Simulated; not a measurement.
**SiGeH3 (doublet): inputs that go wrong**

2 inputs are run for SiGeH3 (doublet) as typed; the log has to tell whether the result can be used and what must change.

Program: an electronic-structure code, Gaussian basis. Level of theory: the settings change from run to run. These are calculated values, not measurements.

20 further runs of the same task are left out: 9 that didn't finish, 11 set aside as unsound or not needed.

## Step 1: What is computed

The geometry is a PBE0/def2-TZVP stationary point (not a proven minimum). No spin-orbit coupling is included. 

5 atoms, charge 0, spin multiplicity 2.

Atoms are counted from 1 here; the program's logs count them from 0.

Bond lengths: Si1–Ge2 2.440 Å, Si1–H3 1.499 Å, Si1–H4 1.492 Å, Si1–H5 1.492 Å. Angles: Ge2–Si1–H3 101.6°, Ge2–Si1–H4 116.0°, Ge2–Si1–H5 116.0°, H3–Si1–H4 107.3°, H3–Si1–H5 107.3°, H4–Si1–H5 107.7°.

## Step 2: Input 1

in.yaml

```yaml
crystal:
  periodic: [false, false, false]
  atoms:
    - {symbol: Si, position_ang: [-0.005941, 0.000000, 1.692878]}
    - {symbol: Ge, position_ang: [-0.001466, 0.000000, -0.747359]}
    - {symbol: H, position_ang: [1.461722, -0.000031, 1.996378]}
    - {symbol: H, position_ang: [-0.595235, 1.204279, 2.346671]}
    - {symbol: H, position_ang: [-0.595286, -1.204254, 2.346671]}
basis:
  gaussian: {orbitals: cc-pVDZ}
magnetization: {spin_polarized: false, initial_magnetization: 1}
correlation: {method: sc_nevpt2, electrons: outside_noble_gas, active_space: {window: {electrons: 2, orbitals: 200}}}
scf: {lower_state_search: off}
```

Launch:

```bash
$ dft run in.yaml --threads 1 --pin off --events-out ev --progress --plain --max-ram 2393MiB
```

The log of the run:

```text
Functional definition: HF
  name "HF"
  cite "Fock, Z. Phys. 61, 126 (1930) doi:10.1007/BF01340294"
  parent pbe
  exchange = exact_x
  correlation = 0
these checks for a lower state are left out or cut short: stability, starts, cluster_reference, orbital_swaps, neighbouring_geometries, increment
640 factors; integrals over basis functions are off by at most 1.2e-3 eV
mean field evaluation 1: about -64380.1248 eV, gradient 1.1e1 eV
mean field evaluation 2: about -64380.1263 eV, gradient 1.1e1 eV
mean field evaluation 4: about -64381.0773 eV, gradient 1.2e0 eV
mean field evaluation 8: about -64381.0876 eV, gradient 7.9e-4 eV
mean field -64381.08758007 eV, -2365.9613294992 hartree, gradient 3.0e-6 eV, S^2 0.750000; 0 other end points of the search recorded, 0 dependent functions left out
reference -64381.08758007 eV, -2365.9613294992 hartree; 25, 24 occupied and 35, 36 virtual orbitals, 640 factors
Error: 2 electrons in 200 orbitals form no window around the highest filled level of the reference
```

Run time: 0.57 s. Hardware: 1 thread of Arm Neoverse V2, shared host.

Diagnosis: The run stopped with an error. The active window can't be built from these electrons and orbitals. To mend it, choose counts that fit the spin, the electrons and the basis.

## Step 3: Input 2

in.yaml

```yaml
crystal:
  periodic: [false, false, false]
  atoms:
    - {symbol: Si, position_ang: [-0.005941, 0.000000, 1.692878]}
    - {symbol: Ge, position_ang: [-0.001466, 0.000000, -0.747359]}
    - {symbol: H, position_ang: [1.461722, -0.000031, 1.996378]}
    - {symbol: H, position_ang: [-0.595235, 1.204279, 2.346671]}
    - {symbol: H, position_ang: [-0.595286, -1.204254, 2.346671]}
basis:
  gaussian: {orbitals: STO-3G}
magnetization: {spin_polarized: false, initial_magnetization: 1}
correlation: {active_space: {window: {electrons: 3, orbitals: 3}, places: [1, 2]}}
accuracy: high
```

Launched as before.

The log of the run:

```text
Error: invalid value for `correlation.active_space`: name one of window, places and ras
```

It took 0.03 s on 1 thread of Arm Neoverse V2, shared host.

Diagnosis: The run was refused. The active space is defined twice. Fix: keep one definition.

## Step 4: Summary

```csv
input,level,ended,cause,time
1,"NEVPT2(2,200)/cc-pVDZ",stopped by an error,the active window can't be built from these electrons and orbitals,0.57 s
2,"CASSCF(3,3)/STO-3G",refused,the active space is defined twice,0.03 s
```

1 stopped by an error, 1 refused.
